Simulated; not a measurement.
**Te2Ru: from the listed structure to its properties**

The task, for Te2Ru: find the equilibrium cell and compute bands, density of states and charges.

Program: an electronic-structure code. Level of theory: DFT PBE, scalar-relativistic, plane waves, PAW. These are calculated values, not measurements.

## Step 1: The structure to begin with

Symmetry: Pa-3, No. 205, cubic system. The conventional cell has a = 6.360 Å, b = 6.360 Å, c = 6.360 Å, α = 90.00°, β = 90.00°, γ = 90.00°. Te (site symmetry 3) is surrounded by 1 Te at 2.56 Å and 3 Ru at 2.66 Å. Ru (site symmetry -3) has 6 Te at 2.66 Å as nearest neighbours.

As a file:

```
Te Ru
1.0
     6.36000    0.00000    0.00000
     0.00000    6.36000    0.00000
     0.00000    0.00000    6.36000
Te Ru
8 4
Direct
  0.38400 0.38400 0.38400
  0.11600 0.61600 0.88400
  0.88400 0.11600 0.61600
  0.61600 0.88400 0.11600
  0.61600 0.61600 0.61600
  0.88400 0.38400 0.11600
  0.11600 0.88400 0.38400
  0.38400 0.11600 0.88400
  0.00000 0.00000 0.00000
  0.50000 0.00000 0.50000
  0.50000 0.50000 0.00000
  0.00000 0.50000 0.50000
```

The structure comes from the Crystallography Open Database.

## Step 2: Probe: one point at the start

input.yaml reads:

```yaml
crystal:
  lattice:
    - [6.36, 0.0, 0.0]
    - [0.0, 6.36, 0.0]
    - [0.0, 0.0, 6.36]
  atoms:
    - { symbol: Te, position: [0.384, 0.384, 0.384] }
    - { symbol: Te, position: [0.116, 0.616, 0.884] }
    - { symbol: Te, position: [0.884, 0.116, 0.616] }
    - { symbol: Te, position: [0.616, 0.884, 0.116] }
    - { symbol: Te, position: [0.616, 0.616, 0.616] }
    - { symbol: Te, position: [0.884, 0.384, 0.116] }
    - { symbol: Te, position: [0.116, 0.884, 0.384] }
    - { symbol: Te, position: [0.384, 0.116, 0.884] }
    - { symbol: Ru, position: [0.0, 0.0, 0.0] }
    - { symbol: Ru, position: [0.5, 0.0, 0.5] }
    - { symbol: Ru, position: [0.5, 0.5, 0.0] }
    - { symbol: Ru, position: [0.0, 0.5, 0.5] }
basis:
  ecutwfc: 420
kpoints:
  mp_grid: { grid: [4, 4, 4] }
hamiltonian:
  xc: pbe
scf:
  occupations: { method: gaussian, width: 0.1 }
output:
  forces: true
  stress: true
  eigenvalues: true
```

On the command line:

```bash
> dft run input.yaml --threads 2 --pin off --max-ram 5120MiB --backend cpu --events-out ev --progress --plain --runs-dir out
```

What it wrote:

```text
Warning: RAYON_NUM_THREADS=2 ignored (pool sized by the plan → 2); use --threads N
Engine: dft, aarch64-unknown-linux-gnu
Pseudopotentials: kind: paw
Pseudopotential: Te, paw, valence charge 16, recommended cutoff 420 eV (normal), Te.paw
Pseudopotential: Ru, paw, valence charge 16, recommended cutoff 420 eV (normal), Ru.paw
Functional definition: PBE
  parameter kappa = 0.804
  parameter beta = 0.06672455060314922
  exchange = pbe_x(kappa = kappa, mu = beta*pi^2/3)
  correlation = pbe_c(beta = beta)
Crystal: 12 atoms, lattice volume = 257.259 Å³
Basis set: ecut = 420 eV, 4945 PW (Γ), exchange–correlation on 90×90×90 points (8 copies of the dense FFT grid, shifted against one another)
Bands: 116, of which v1, the nominal top of the filled ones, is band 96 counted from 1 (95 counted from 0)
Symmetry: 24 space group operations
Space group: Pa-3 (ITA 205), of the structure as read, at distance tolerance 6.4e-5 Å
k-points: 11 of 64
Non-local potential: Te, projectors of the file, l = 0: 2, l = 1: 2, l = 2: 2, l = 3: 2
Non-local potential: Ru, projectors of the file, l = 0: 3, l = 1: 2, l = 2: 2, l = 3: 1
PAW form: soft (Blöchl's): semilocal exchange-correlation on the pseudo side does not see the compensation charge
PAW one-centre angular grid: Te, 590 points (default); XC on 64 Gauss nodes
PAW one-centre angular grid: Ru, 590 points (default); XC on 64 Gauss nodes
Initial density: superposition of atomic densities (neutral atoms: chi_scale 0, normalization atom), corrected by the library's trained network
Initial wavefunctions: pseudopotential atomic-orbital guess
Functional: x = pbe(κ = 0.804, μ = 0.2195149727645171), c = pbe(β = 0.06672455060314922)
SCF iter   1: F=—  HF=-79356.475857 eV  |F-HF|=—  |Δ(HF+E_count)|=         —  Δρ=1.63e-3  dr2=2.05e-3  ethr=1.77e-3  ⟨swp⟩=6.0  Hψ=4841  notcnv=0  defer=22
preconditioner: auto → Resta (q_TF=auto, 2.598 Å⁻¹)  ε∞=6.8  [insulator: Δε(μ)=0.996 eV  Ē_g=8.590 eV  σ=0.100 eV  W_gap=1.00  n_scr=80 (ndim 8)  ℏωp=20.7 eV  f_vac=0.000  D(μ)=0.00/eV (n_scr^D=0)  ε∞_Penn≈6.8]
SCF iter   2: F=—  HF=-79356.478593 eV  |F-HF|=—  |Δ(HF+E_count)|=   2.74e-3  Δρ=9.37e-4  dr2=1.06e-3  ethr=1.07e-6  ⟨swp⟩=2.9  Hψ=2910  notcnv=0  defer=31
SCF iter   3: F=—  HF=-79356.479605 eV  |F-HF|=—  |Δ(HF+E_count)|=   1.01e-3  Δρ=1.68e-4  dr2=5.34e-5  ethr=5.50e-7  ⟨swp⟩=2.0  Hψ=1569  notcnv=0
automatic band count: iteration 3 solves 111 bands in place of 116: the levels show a gap, and the empty bands left out lie too high to hold charge; the band table lists the bands solved (type scf.n_extra_bands for more)
SCF iter   4: F=—  HF=-79356.479420 eV  |F-HF|=—  |Δ(HF+E_count)|=   1.86e-4  Δρ=7.28e-5  dr2=1.10e-5  ethr=2.78e-8  ⟨swp⟩=2.0  Hψ=1972  notcnv=0
SCF iter   5: F=—  HF=-79356.479422 eV  |F-HF|=—  |Δ(HF+E_count)|=   2.38e-6  Δρ=1.99e-5  dr2=1.12e-6  ethr=5.73e-9  ⟨swp⟩=2.1  Hψ=1466  notcnv=0
SCF iter   6: F=-79356.479423 eV  HF=-79356.479423 eV  |F-HF|=5.86e-9  |Δ(HF+E_count)|=   3.03e-7  Δρ=3.07e-6  dr2=2.50e-8  ethr=5.21e-11  ⟨swp⟩=7.1  Hψ=6391  notcnv=0
SCF 1 converged in 6 iterations: F = -79356.479423 eV  dr2 = 2.50e-8
SCF converged after 6 iterations
Free energy (F): -79356.479423 eV
Harris-Foulkes:  -79356.479423 eV  (|F-HF|=5.86e-9)
Internal energy: -79356.479423 eV  (E = F + TS)
E sigma→0 (E₀):  -79356.479423 eV
Fermi energy:    15.191490 eV
--- Per-component energies (eV) ---
  E_band       = -2040.250191
  E_kinetic    = 3534.022181
  E_local      = -14329.539033  (includes V_loc(G=0)·N_el)
  E_nonlocal   = -1097.728932
  E_hartree    = 7801.081858
  E_xc         = -1767.494774
  E_vxc        = -1805.735300  (∫ρ·V_xc dr)
  E_paw        = -51153.988388  (= ΣΔE_a)
  E_vpaw       = -3943.424476  (= ΣTr[D̂ρ^β])
  E_aug_tail   = -0.002089  (compensation charges beyond the density's cutoff)
  E_ewald      = -22342.830245
  E_smearing   = -0.000000  (= −TS)
  E_closure    = 0.000000  (closes the sum)
  Σ components = -79356.479423   (vs F -79356.479423, Δ=0.00e0)
--- Forces (eV/Å), atoms counted from 1 ---
  atom   1  Te    -1.75100989    -1.75100989    -1.75100989
  atom   2  Te     1.75100989     1.75100989    -1.75100989
  atom   3  Te    -1.75100989     1.75100989     1.75100989
  atom   4  Te     1.75100989    -1.75100989     1.75100989
  atom   5  Te     1.75100989     1.75100989     1.75100989
  atom   6  Te    -1.75100989    -1.75100989     1.75100989
  atom   7  Te     1.75100989    -1.75100989    -1.75100989
  atom   8  Te    -1.75100989     1.75100989    -1.75100989
  atom   9  Ru     0.00000000    -0.00000000    -0.00000000
  atom  10  Ru     0.00000000    -0.00000000    -0.00000000
  atom  11  Ru     0.00000000    -0.00000000     0.00000000
  atom  12  Ru     0.00000000    -0.00000000     0.00000000
  max |Σ_I F_I| component: 8.88e-16 eV/Å
--- Stress (GPa, compression-positive) ---
        8.979640      -0.000000       0.000000
       -0.000000       8.979640       0.000000
        0.000000       0.000000       8.979640
  P = ⅓ Tr σ = 8.9796 GPa (89.796 kbar)
--- Band table (eV; the first three rows and the last of 11) ---
  k-point 0: bands = ["-56.7868", "-56.7867", "-56.7867", "-56.7867", "-26.9121", "-26.9121", "-26.9121", "-26.9120", "-26.9120", "-26.9117", "-26.9117", "-26.9117", "-26.7270", "-26.7270", "-26.7270", "-26.7259", "-22.4656", "-22.4656", "-22.4656", "-22.4606", "-22.2927", "-22.2927", "-22.2927", "-22.2863", "-22.2863", "-22.2842", "-22.2842", "-22.2842", "-22.1959", "-22.1959", "-22.1948", "-22.1948", "-22.1948", "-22.1919", "-22.1919", "-22.1919", "-22.1639", "-22.1569", "-22.1569", "-22.1569", "-22.1149", "-22.1149", "-22.1149", "-22.1098", "-22.1098", "-22.1098", "-22.1065", "-22.1065", "-22.0935", "-22.0935", "-22.0935", "-22.0930", "-22.0930", "-22.0917", "-22.0917", "-22.0917", "0.5794", "2.1396", "2.1396", "2.1396", "4.4699", "4.4699", "4.4699", "5.6246", "9.2115", "9.2115", "9.2115", "10.2517", "10.2517", "10.2517", "10.6881", "10.6881", "10.6881", "10.9980", "10.9980", "11.1944", "11.4373", "11.4373", "11.4373", "11.5195", "11.5195", "13.2051", "13.2051", "13.2051", "13.4595", "13.4595", "13.4595", "13.8678", "13.8678", "14.0005", "14.0005", "14.0005", "14.2273", "14.2306", "14.2306", "14.2306", "15.6812", "16.4286", "16.4286", "16.4286", "18.4531", "18.4531", "18.4531", "18.7160", "18.7160", "18.7160", "19.6368", "19.6368", "20.9256", "20.9256", "20.9257"]
  k-point 1: bands = ["-56.7868", "-56.7867", "-56.7867", "-56.7867", "-26.9121", "-26.9121", "-26.9120", "-26.9120", "-26.9119", "-26.9118", "-26.9118", "-26.9118", "-26.7270", "-26.7270", "-26.7269", "-26.7261", "-22.4649", "-22.4649", "-22.4642", "-22.4606", "-22.2925", "-22.2922", "-22.2920", "-22.2877", "-22.2863", "-22.2857", "-22.2852", "-22.2849", "-22.1955", "-22.1947", "-22.1944", "-22.1944", "-22.1938", "-22.1921", "-22.1919", "-22.1917", "-22.1638", "-22.1586", "-22.1578", "-22.1577", "-22.1136", "-22.1129", "-22.1125", "-22.1100", "-22.1092", "-22.1077", "-22.1073", "-22.1049", "-22.0956", "-22.0954", "-22.0944", "-22.0943", "-22.0931", "-22.0928", "-22.0926", "-22.0919", "0.7646", "1.8543", "2.1927", "2.1957", "4.4894", "4.4950", "4.5306", "5.3012", "9.1284", "9.1517", "9.1742", "9.7176", "9.8768", "10.1699", "10.6117", "10.7806", "10.9516", "11.0232", "11.0322", "11.3044", "11.5160", "11.6444", "11.6531", "12.0323", "12.3660", "12.5928", "12.6000", "13.4962", "13.6135", "13.7297", "13.8883", "13.9462", "13.9510", "13.9755", "14.0293", "14.0527", "14.2098", "14.2833", "14.4238", "14.4727", "16.0665", "16.3269", "16.4609", "16.6641", "17.8413", "17.9909", "18.0093", "18.2975", "18.5717", "18.6485", "18.8146", "19.4224", "20.5884", "21.0122", "21.2696"]
  k-point 2: bands = ["-56.7867", "-56.7867", "-56.7867", "-56.7867", "-26.9121", "-26.9121", "-26.9120", "-26.9120", "-26.9119", "-26.9119", "-26.9118", "-26.9118", "-26.7271", "-26.7271", "-26.7265", "-26.7265", "-22.4642", "-22.4642", "-22.4617", "-22.4617", "-22.2915", "-22.2915", "-22.2904", "-22.2904", "-22.2870", "-22.2870", "-22.2860", "-22.2860", "-22.1949", "-22.1949", "-22.1934", "-22.1934", "-22.1924", "-22.1924", "-22.1917", "-22.1917", "-22.1620", "-22.1620", "-22.1586", "-22.1586", "-22.1109", "-22.1109", "-22.1107", "-22.1107", "-22.1081", "-22.1081", "-22.1030", "-22.1030", "-22.0987", "-22.0987", "-22.0972", "-22.0972", "-22.0931", "-22.0931", "-22.0924", "-22.0924", "1.2613", "1.2613", "2.2522", "2.2522", "4.5189", "4.5189", "4.7925", "4.7925", "8.9751", "8.9751", "9.2319", "9.2319", "9.8742", "9.8742", "10.8487", "10.8487", "10.9657", "10.9657", "11.5366", "11.5366", "11.8314", "11.8314", "11.9916", "11.9916", "12.4368", "12.4368", "12.9952", "12.9952", "13.6249", "13.6249", "13.9350", "13.9350", "13.9652", "13.9652", "14.2459", "14.2459", "14.4741", "14.4741", "14.5772", "14.5772", "16.5436", "16.5436", "16.6931", "16.6931", "17.4877", "17.4877", "17.9663", "17.9663", "18.0607", "18.0607", "18.9447", "18.9447", "20.1619", "20.1619", "20.5401"]
  k-point 10: bands = ["-56.7867", "-56.7867", "-56.7867", "-56.7867", "-26.9120", "-26.9120", "-26.9120", "-26.9120", "-26.9119", "-26.9119", "-26.9119", "-26.9119", "-26.7268", "-26.7268", "-26.7268", "-26.7268", "-22.4599", "-22.4599", "-22.4599", "-22.4599", "-22.2943", "-22.2943", "-22.2943", "-22.2943", "-22.2859", "-22.2859", "-22.2859", "-22.2859", "-22.1929", "-22.1929", "-22.1929", "-22.1929", "-22.1902", "-22.1902", "-22.1902", "-22.1902", "-22.1635", "-22.1635", "-22.1635", "-22.1635", "-22.1031", "-22.1031", "-22.1031", "-22.1031", "-22.1029", "-22.1029", "-22.1029", "-22.1029", "-22.1019", "-22.1019", "-22.1019", "-22.1019", "-22.0994", "-22.0994", "-22.0994", "-22.0994", "1.9708", "1.9708", "1.9708", "1.9708", "4.0743", "4.0743", "4.0743", "4.0743", "9.3151", "9.3151", "9.3151", "9.3151", "10.6656", "10.6656", "10.6656", "10.6656", "10.7643", "10.7643", "10.7643", "10.7643", "13.3665", "13.3665", "13.3665", "13.3665", "13.3897", "13.3897", "13.3897", "13.3897", "13.4394", "13.4394", "13.4394", "13.4394", "13.6937", "13.6937", "13.6937", "13.6937", "13.9804", "13.9804", "13.9804", "13.9804", "16.2060", "16.2060", "16.2060", "16.2060", "17.5735", "17.5735", "17.5735", "17.5735", "18.4942", "18.4942", "18.4942", "18.4942", "21.0805", "21.0805", "21.0805"]
```

It took 9.8 s on 2 threads of Arm Neoverse V1, shared host; peak memory 0.77 GiB.

The probe gives pressure 9.0 GPa, largest force 3.03 eV/Å, gap on this mesh 1.00 eV. With stress or forces this large, a rough relaxation on a coarse mesh goes ahead of the careful one.

(Part 1 of 4 ends here.)
